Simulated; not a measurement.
**RbCl: response to strain**

Aim: deform RbCl (equal xx and yy strain of +1 %) and compute stress, forces and field gradients with LAPW, PAW and all-electron datasets made for the crystal.

Program: an electronic-structure code. Level of theory: DFT LDA, scalar-relativistic. These are calculated values, not measurements.

### 1 Starting point

It takes space group Pm-3m (No. 221, cubic). The conventional cell has a = 3.742 Å, b = 3.742 Å, c = 3.742 Å, α = 90.00°, β = 90.00°, γ = 90.00°. Around Rb (site symmetry m-3m) lie 8 Cl at 3.24 Å. Cl (site symmetry m-3m) is surrounded by 8 Rb at 3.24 Å.

Structure file:

```xyz
2
Lattice="3.7420 0.0000 0.0000 0.0000 3.7420 0.0000 0.0000 0.0000 3.7420" Properties=species:S:1:pos:R:3 pbc="T T T"
Rb    0.0000    0.0000    0.0000
Cl    1.8710    1.8710    1.8710
```

Atoms are numbered in the order of the input: Rb1, Cl2.

### 2 After the deformation

Space group Pm-3m before, P4/mmm after.

### 3 LAPW, all electrons

The input, input.yaml:

```yaml
crystal:
  lattice:
    - [3.77942, 0.0, 0.0]
    - [0.0, 3.77942, 0.0]
    - [0.0, 0.0, 3.742]
  atoms:
    - { symbol: Rb, position: [0.0, 0.0, 0.0] }
    - { symbol: Cl, position: [0.5, 0.5, 0.5] }
kpoints:
  mp_grid: { grid: [7, 7, 7] }
  band_path:
    path:
      - [0.0, 0.0, 0.0]
      - [0.0, 0.5, 0.0]
      - [0.5, 0.5, 0.0]
      - [0.0, 0.0, 0.0]
      - [0.0, 0.0, 0.5]
      - [0.0, 0.5, 0.5]
      - [0.5, 0.5, 0.5]
      - [0.0, 0.0, 0.5]
      - [0.0, 0.5, 0.0]
    npoints: 5
scf:
  occupations: { method: fermi_dirac, width: 0.02 }
hamiltonian:
  xc: lda
  pseudopotentials: { kind: all_electron, lapw: { basis_error: 0.00025 } }
output:
  forces: true
  stress: true
  eigenvalues: true
```

The run is started by

```bash
$ dft run input.yaml --threads 1 --pin off --max-ram 3072MiB --backend cpu --events-out ev --progress --plain --runs-dir out
```

Output:

```text
LAPW: plane waves up to 6.329 Å⁻¹, error target 2.5e-4 eV per atom; small_component_spin mean_spin; Cl in spheres of 1.601 Å, 15 of its electrons in bands, Dirac shells []; Rb in spheres of 1.662 Å, 25 of its electrons in bands, Dirac shells []
Engine: dft
Pseudopotentials: kind: all_electron
Pseudopotential: Rb, LAPW, valence charge 25, Koelling and Harmon's equation, gaussian nucleus
Pseudopotential: Cl, LAPW, valence charge 15, Koelling and Harmon's equation, gaussian nucleus
Functional definition: SPW92
  exchange = slater_x
  correlation = pw_c
Crystal: 2 atoms, lattice volume = 53.451 Å³
Basis set: ecut = 152.62051100513105 eV, 251 PW (Γ), exchange–correlation at level 2
Bands: 24, of which v1, the nominal top of the filled ones, is band 20 counted from 1 (19 counted from 0)
Symmetry: 16 space group operations
Space group: P4/mmm (ITA 123), of the structure as read, at distance tolerance 3.8e-5 Å
k-points: 40 of 343
Non-local potential: Rb, projectors of the file, none
Non-local potential: Cl, projectors of the file, none
Initial density: superposition of atomic densities (chi_scale 0.1, normalization cell, long waves kept (reshape's long-wave potential 0.00 eV rms))
Initial wavefunctions: plane waves of lowest kinetic energy (no species holds an atomic orbital)
Functional: x = slater, c = lda
iter 1 solved again at ethr=9.19e-4 eV; its pass at ethr=1.00e-1 eV (dr2=3.68e-1 eV) is discarded
SCF iter   1: F=—  HF=-93553.076275 eV  |F-HF|=—  |Δ(HF+E_count)|=         —  Δρ=1.69e-2  dr2=3.68e-1  ethr=9.19e-4  ⟨swp⟩=2.6  Hψ=5745  notcnv=0
preconditioner: auto → Resta (q_TF=auto, 2.600 Å⁻¹)  ε∞=2.8  [insulator: Δε(μ)=6.129 eV  Ē_g=14.253 eV  σ=0.020 eV  W_gap=1.00  n_scr=18 (ndim 8)  ℏωp=19.0 eV  f_vac=0.000  D(μ)=0.00/eV (n_scr^D=0)  ε∞_Penn≈2.8]
SCF iter   2: F=—  HF=-93552.784664 eV  |F-HF|=—  |Δ(HF+E_count)|=   2.92e-1  Δρ=7.50e-3  dr2=8.16e-2  ethr=9.19e-4  ⟨swp⟩=3.0  Hψ=3220  notcnv=0
SCF iter   3: F=—  HF=-93552.769337 eV  |F-HF|=—  |Δ(HF+E_count)|=   1.53e-2  Δρ=4.97e-3  dr2=3.72e-2  ethr=2.04e-4  ⟨swp⟩=2.0  Hψ=3069  notcnv=0
iter 4 solved again at ethr=1.75e-6 eV; its pass at ethr=9.30e-5 eV (dr2=7.00e-4 eV) is discarded
SCF iter   4: F=—  HF=-93552.761988 eV  |F-HF|=—  |Δ(HF+E_count)|=         —  Δρ=7.57e-4  dr2=6.99e-4  ethr=1.75e-6  ⟨swp⟩=2.0  Hψ=5038  notcnv=0
the basis was enlarged: its passes take 381.9 KiB over the memory plan, 1 of 1 planned eigensolver slots
SCF iter   5: F=—  HF=-93552.761833 eV  |F-HF|=—  |Δ(HF+E_count)|=   1.55e-4  Δρ=1.23e-4  dr2=1.08e-5  ethr=1.75e-6  ⟨swp⟩=2.0  Hψ=3008  notcnv=0
SCF iter   6: F=—  HF=-93552.761814 eV  |F-HF|=—  |Δ(HF+E_count)|=   1.88e-5  Δρ=4.99e-5  dr2=1.97e-6  ethr=2.69e-8  ⟨swp⟩=2.0  Hψ=3008  notcnv=0
SCF iter   7: F=—  HF=-93552.761813 eV  |F-HF|=—  |Δ(HF+E_count)|=   9.01e-7  Δρ=2.57e-5  dr2=4.87e-7  ethr=4.93e-9  ⟨swp⟩=2.0  Hψ=3008  notcnv=0
SCF iter   8: F=-93552.761814 eV  HF=-93552.761814 eV  |F-HF|=2.95e-9  |Δ(HF+E_count)|=   1.41e-7  Δρ=4.97e-6  dr2=1.97e-8  ethr=1.22e-9  ⟨swp⟩=2.0  Hψ=3008  notcnv=0
SCF 1 converged in 8 iterations: F = -93552.761814 eV  dr2 = 1.97e-8
NSCF: frozen V_eff on 41 k-points
SCF converged after 8 iterations
Free energy (F): -93552.761814 eV
Harris-Foulkes:  -93552.761814 eV  (|F-HF|=2.95e-9)
Internal energy: -93552.761814 eV  (E = F + TS)
E sigma→0 (E₀):  -93552.761814 eV
Fermi energy:    7.401189 eV
--- Per-component energies (eV) ---
  E_band       = -3777.530534
  E_kinetic    = 95858.643127
  E_xc         = -3379.614707
  E_electrostatic = -186031.790233  (all electrons and nuclei)
  E_smearing   = -0.000000  (= −TS)
  E_closure    = 0.000000  (closes the sum)
  E_atoms      = -93545.503719  (free atoms, spherical and without spin; not in F)
  Σ components = -93552.761814   (vs F -93552.761814, Δ=0.00e0)
  Basis errors (estimates in eV, not in F): energy 6.5e-5 per atom: plane waves 5.8e-5 (3.1e-5 summed), levels above the bands 7.4e-152, relativity 1.2e-9, radial functions 6.1e-6, core shells 1.9e-7; eigenvalues (radial functions only) 5.7e-6; not estimated: angular momenta, meshes, grids; target (lapw.basis_error) 2.5e-4; muffin-tin radii Cl 1.601 Å, Rb 1.662 Å
--- Forces (eV/Å), atoms counted from 1 ---
  atom   1  Rb     0.00000000     0.00000000     0.00000000
  atom   2  Cl     0.00000000     0.00000000     0.00000000
  max |Σ_I F_I| component: 9.12e-31 eV/Å
--- Stress (GPa, compression-positive) ---
        0.272741       0.000000       0.000000
        0.000000       0.272741       0.000000
        0.000000       0.000000       0.661119
  P = ⅓ Tr σ = 0.4022 GPa (4.022 kbar)
--- Band table (eV; the first three rows and the last of 40) ---
  k-point 0: bands = ["-237.5845", "-211.7768", "-211.7757", "-211.7757", "-177.4653", "-177.4653", "-177.4636", "-91.5479", "-91.5468", "-91.5465", "-91.5465", "-91.5456", "-19.4983", "-7.7467", "-3.3631", "-3.3631", "-3.3386", "4.7084", "4.7084", "4.7578", "9.9727", "10.5547", "10.6011", "15.9676"]
  k-point 1: bands = ["-237.5845", "-211.7768", "-211.7757", "-211.7757", "-177.4653", "-177.4653", "-177.4636", "-91.5479", "-91.5468", "-91.5465", "-91.5465", "-91.5456", "-19.4854", "-7.7582", "-3.4073", "-3.3398", "-3.3398", "4.3023", "4.6712", "4.6712", "10.5477", "10.7428", "11.1929", "15.9112"]
  k-point 2: bands = ["-237.5845", "-211.7768", "-211.7757", "-211.7757", "-177.4653", "-177.4653", "-177.4636", "-91.5479", "-91.5468", "-91.5465", "-91.5465", "-91.5456", "-19.4560", "-7.7901", "-3.5364", "-3.2866", "-3.2866", "3.4821", "4.5841", "4.5841", "11.2831", "11.8361", "12.5413", "15.7204"]
  k-point 39: bands = ["-237.5845", "-211.7768", "-211.7757", "-211.7757", "-177.4653", "-177.4653", "-177.4636", "-91.5479", "-91.5468", "-91.5465", "-91.5465", "-91.5456", "-19.3301", "-7.3301", "-3.8464", "-3.8112", "-3.8017", "3.2663", "3.2774", "3.3845", "13.7882", "14.3408", "14.3761", "15.1576"]
```

It took 11 s on 1 thread of Arm Neoverse V1, shared host; peak memory 0.29 GiB.

This run gives: pressure 0.40 GPa; gap 5.15 eV, indirect from M to Γ.

### 4 PAW with frozen cores

The input, input.yaml:

```yaml
crystal:
  lattice:
    - [3.77942, 0.0, 0.0]
    - [0.0, 3.77942, 0.0]
    - [0.0, 0.0, 3.742]
  atoms:
    - { symbol: Rb, position: [0.0, 0.0, 0.0] }
    - { symbol: Cl, position: [0.5, 0.5, 0.5] }
kpoints:
  mp_grid: { grid: [7, 7, 7] }
scf:
  occupations: { method: fermi_dirac, width: 0.02 }
hamiltonian:
  xc: lda
  pseudopotentials: { kind: paw }
output:
  forces: true
  stress: true
  eigenvalues: true
  efg: { contact_densities: true }
  write_density: true
  write_potential: true
  elf: true
  volumetric_format: npy
```

The run is started by

```bash
$ dft run input.yaml --threads 1 --pin off --max-ram 3072MiB --backend cpu --events-out ev --progress --plain --runs-dir out
```

Output:

```text
Rb: output.efg is read without spin–orbit coupling, which moves field gradients at and beside such atoms by some per cent and up to a factor of two; PAW files take it under magnetization.noncollinear and magnetization.spin_orbit
[... 1 set-up line as earlier in the session ...]
Pseudopotentials: kind: paw
Pseudopotential: Rb, paw, valence charge 9, recommended cutoff 420 eV (normal)
Pseudopotential: Cl, paw, valence charge 7, recommended cutoff 420 eV (normal)
[... 3 set-up lines as earlier in the session ...]
Crystal: 2 atoms, lattice volume = 53.451 Å³
Basis set: ecut = 420 eV, 1021 PW (Γ)
Bands: 12, of which v1, the nominal top of the filled ones, is band 8 counted from 1 (7 counted from 0)
[... 2 set-up lines as earlier in the session ...]
k-points: 40 of 343
Non-local potential: Rb, projectors of the file, l = 0: 3, l = 1: 2, l = 2: 2
Non-local potential: Cl, projectors of the file, l = 0: 2, l = 1: 2, l = 2: 2
PAW form: soft (Blöchl's): semilocal exchange-correlation on the pseudo side does not see the compensation charge
PAW frozen core: Rb, regenerated for the run's functional, and the local potential with it (the file was generated under x = pbe(κ = 0.804, μ = 0.2195149727645171), c = pbe(β = 0.06672455060314922))
PAW frozen core: Cl, regenerated for the run's functional, and the local potential with it (the file was generated under x = pbe(κ = 0.804, μ = 0.2195149727645171), c = pbe(β = 0.06672455060314922))
PAW one-centre angular grid: Rb, 110 points (default); XC on 64 Gauss nodes
PAW one-centre angular grid: Cl, 110 points (default); XC on 64 Gauss nodes
Initial density: superposition of atomic densities (neutral atoms: chi_scale 0, normalization atom), corrected by the library's trained network
Initial wavefunctions: pseudopotential atomic-orbital guess
[... 1 set-up line as earlier in the session ...]
SCF iter   1: F=—  HF=-4218.757225 eV  |F-HF|=—  |Δ(HF+E_count)|=         —  Δρ=6.58e-3  dr2=2.45e-2  ethr=1.77e-3  ⟨swp⟩=8.3  Hψ=3459  notcnv=0
preconditioner: auto → none  [insulator: Δε(μ)=5.047 eV  Ē_g=13.940 eV  σ=0.020 eV  W_gap=1.00  n_scr=6 (ndim 8)  ℏωp=19.0 eV  f_vac=0.000  D(μ)=0.00/eV (n_scr^D=0)  ε∞_Penn≈2.9]
SCF iter   2: F=—  HF=-4218.750734 eV  |F-HF|=—  |Δ(HF+E_count)|=   6.49e-3  Δρ=2.96e-3  dr2=2.36e-3  ethr=1.53e-4  ⟨swp⟩=2.9  Hψ=1135  notcnv=0
SCF iter   3: F=—  HF=-4218.750177 eV  |F-HF|=—  |Δ(HF+E_count)|=   5.56e-4  Δρ=1.25e-3  dr2=4.47e-4  ethr=1.47e-5  ⟨swp⟩=2.0  Hψ=692  notcnv=0
SCF iter   4: F=—  HF=-4218.750081 eV  |F-HF|=—  |Δ(HF+E_count)|=   9.65e-5  Δρ=4.35e-5  dr2=3.14e-7  ethr=2.79e-6  ⟨swp⟩=1.0  Hψ=480  notcnv=0
SCF iter   5: F=—  HF=-4218.750083 eV  |F-HF|=—  |Δ(HF+E_count)|=   2.21e-6  Δρ=1.03e-5  dr2=1.33e-8  ethr=1.96e-9  ⟨swp⟩=3.3  Hψ=1050  notcnv=0
SCF iter   6: F=-4218.750083 eV  HF=-4218.750083 eV  |F-HF|=5.76e-10  |Δ(HF+E_count)|=   2.10e-9  Δρ=1.77e-6  dr2=1.03e-9  ethr=8.34e-11  ⟨swp⟩=6.5  Hψ=2817  notcnv=0
SCF 1 converged in 6 iterations: F = -4218.750083 eV  dr2 = 1.03e-9
SCF converged after 6 iterations
Free energy (F): -4218.750083 eV
Harris-Foulkes:  -4218.750083 eV  (|F-HF|=5.76e-10)
Internal energy: -4218.750083 eV  (E = F + TS)
E sigma→0 (E₀):  -4218.750083 eV
Fermi energy:    6.115903 eV
--- Per-component energies (eV) ---
  E_band       = -72.026795
  E_kinetic    = 355.943774
  E_local      = -661.029066  (includes V_loc(G=0)·N_el)
  E_nonlocal   = 207.660507
  E_hartree    = 161.575879
  E_xc         = -236.357639
  E_vxc        = -259.644105  (∫ρ·V_xc dr)
  E_paw        = -3148.884992  (= ΣΔE_a)
  E_vpaw       = -38.109342  (= ΣTr[D̂ρ^β])
  E_aug_tail   = 0.000098  (compensation charges beyond the density's cutoff)
  E_ewald      = -898.120395
  E_core_change = 0.461751  (= ΣΔE_core)
  E_smearing   = -0.000000  (= −TS)
  E_closure    = 0.000000  (closes the sum)
  Σ components = -4218.750083   (vs F -4218.750083, Δ=0.00e0)
--- Forces (eV/Å), atoms counted from 1 ---
  atom   1  Rb     0.00000000    -0.00000000     0.00000000
  atom   2  Cl     0.00000000     0.00000000     0.00000000
  max |Σ_I F_I| component: 4.93e-30 eV/Å
--- Stress (GPa, compression-positive) ---
        0.271370       0.000000       0.000000
        0.000000       0.271370       0.000000
        0.000000       0.000000       0.659794
  P = ⅓ Tr σ = 0.4008 GPa (4.008 kbar)
--- PAW observables at the nuclei: V_zz in 10²¹ V/m², potentials from the cell's mean, atoms counted from 1 ---
  atom   1  Rb V_zz =    +0.340450   η = 0.0000   by run symmetry: allowed
            electrostatic potential = -5306.119362 V   contact ρ = 360323.959676 e/Å³
  atom   2  Cl V_zz =    -0.225158   η = 0.0000   by run symmetry: allowed
            electrostatic potential = -1776.359537 V   contact ρ = 23904.216503 e/Å³
--- Band table (eV; the first three rows and the last of 40) ---
  k-point 0: bands = ["-20.7858", "-9.0368", "-4.6486", "-4.6486", "-4.6242", "3.4238", "3.4238", "3.4732", "8.6867", "9.2704", "9.3169", "14.6839"]
  k-point 1: bands = ["-20.7728", "-9.0482", "-4.6930", "-4.6254", "-4.6254", "3.0175", "3.3866", "3.3866", "9.2618", "9.4585", "9.9086", "14.6275"]
  k-point 2: bands = ["-20.7435", "-9.0800", "-4.8223", "-4.5722", "-4.5722", "2.1974", "3.2995", "3.2995", "9.9988", "10.5503", "11.2570", "14.4366"]
  k-point 39: bands = ["-20.6176", "-8.6205", "-5.1319", "-5.0967", "-5.0872", "1.9818", "1.9929", "2.1000", "12.5039", "13.0565", "13.0918", "13.8732"]
```

Wall time 3.4 s (1 thread of Arm Neoverse V1, shared host); peak memory 0.33 GiB.

Read from it: pressure 0.40 GPa; gap on the k mesh 5.17 eV (an odd mesh misses the zone boundary); Vzz Rb1 0.34 (η = 0.00), Cl2 -0.23 (η = 0.00) (10²¹ V/m²).

Density in a lattice plane of the grid's cell (edges 3.78 and 3.74 Å, at 0.000 of the third edge), which holds Rb.

Ten even steps from '0' (0.03 e/Å³) to '9' (2.09 e/Å³):
```
679985310000000001358997
999974210000000001247999
998753100000000000135789
665431100000000000113456
333211000000000000011233
111100000000000000000111
000000000000000000000000
000000000000000000000000
000000000000000000000000
000000000000000000000000
000000000000000000000000
000000000000000000000000
000000000000000000000000
111100000000000000000111
333211000000000000011233
665431100000000000113456
998753100000000000135789
999974210000000001247999
679985310000000001358997
468986310000000001368986
```
Columns run along the first of these edges and rows up along the second, over one cell in 24 and 20 even steps from the bottom left corner. Atoms in the plane (fractional): Rb at (0.00, 0.00).

ELF in the same plane.

Values, 12 rows by 12 columns:
```
0.33 0.61 0.86 0.82 0.46 0.05 0.01 0.05 0.46 0.82 0.86 0.61
0.83 0.86 0.86 0.69 0.24 0.03 0.01 0.03 0.24 0.69 0.86 0.86
0.85 0.83 0.69 0.32 0.06 0.02 0.02 0.02 0.06 0.32 0.69 0.83
0.57 0.48 0.25 0.06 0.02 0.02 0.03 0.02 0.02 0.06 0.25 0.48
0.08 0.06 0.03 0.02 0.02 0.03 0.04 0.03 0.02 0.02 0.03 0.06
0.01 0.01 0.01 0.02 0.03 0.04 0.04 0.04 0.03 0.02 0.01 0.01
0.08 0.06 0.03 0.02 0.02 0.03 0.04 0.03 0.02 0.02 0.03 0.06
0.57 0.48 0.25 0.06 0.02 0.02 0.03 0.02 0.02 0.06 0.25 0.48
0.85 0.83 0.69 0.32 0.06 0.02 0.02 0.02 0.06 0.32 0.69 0.83
0.83 0.86 0.86 0.69 0.24 0.03 0.01 0.03 0.24 0.69 0.86 0.86
0.33 0.61 0.86 0.82 0.46 0.05 0.01 0.05 0.46 0.82 0.86 0.61
0.01 0.33 0.83 0.85 0.55 0.07 0.01 0.07 0.55 0.85 0.83 0.33
```
Columns run along the first of these edges and rows up along the second, over one cell in 12 and 12 even steps from the bottom left corner. Atoms in the plane (fractional): Rb at (0.00, 0.00).

Both are smooth fields of the valence electrons: close to the nuclei they are not physical.

The highest ELF values outside the cores: 0.87 in the shell around Cl, 0.8 Å from Cl.

(Continued in part 2 of 2.)
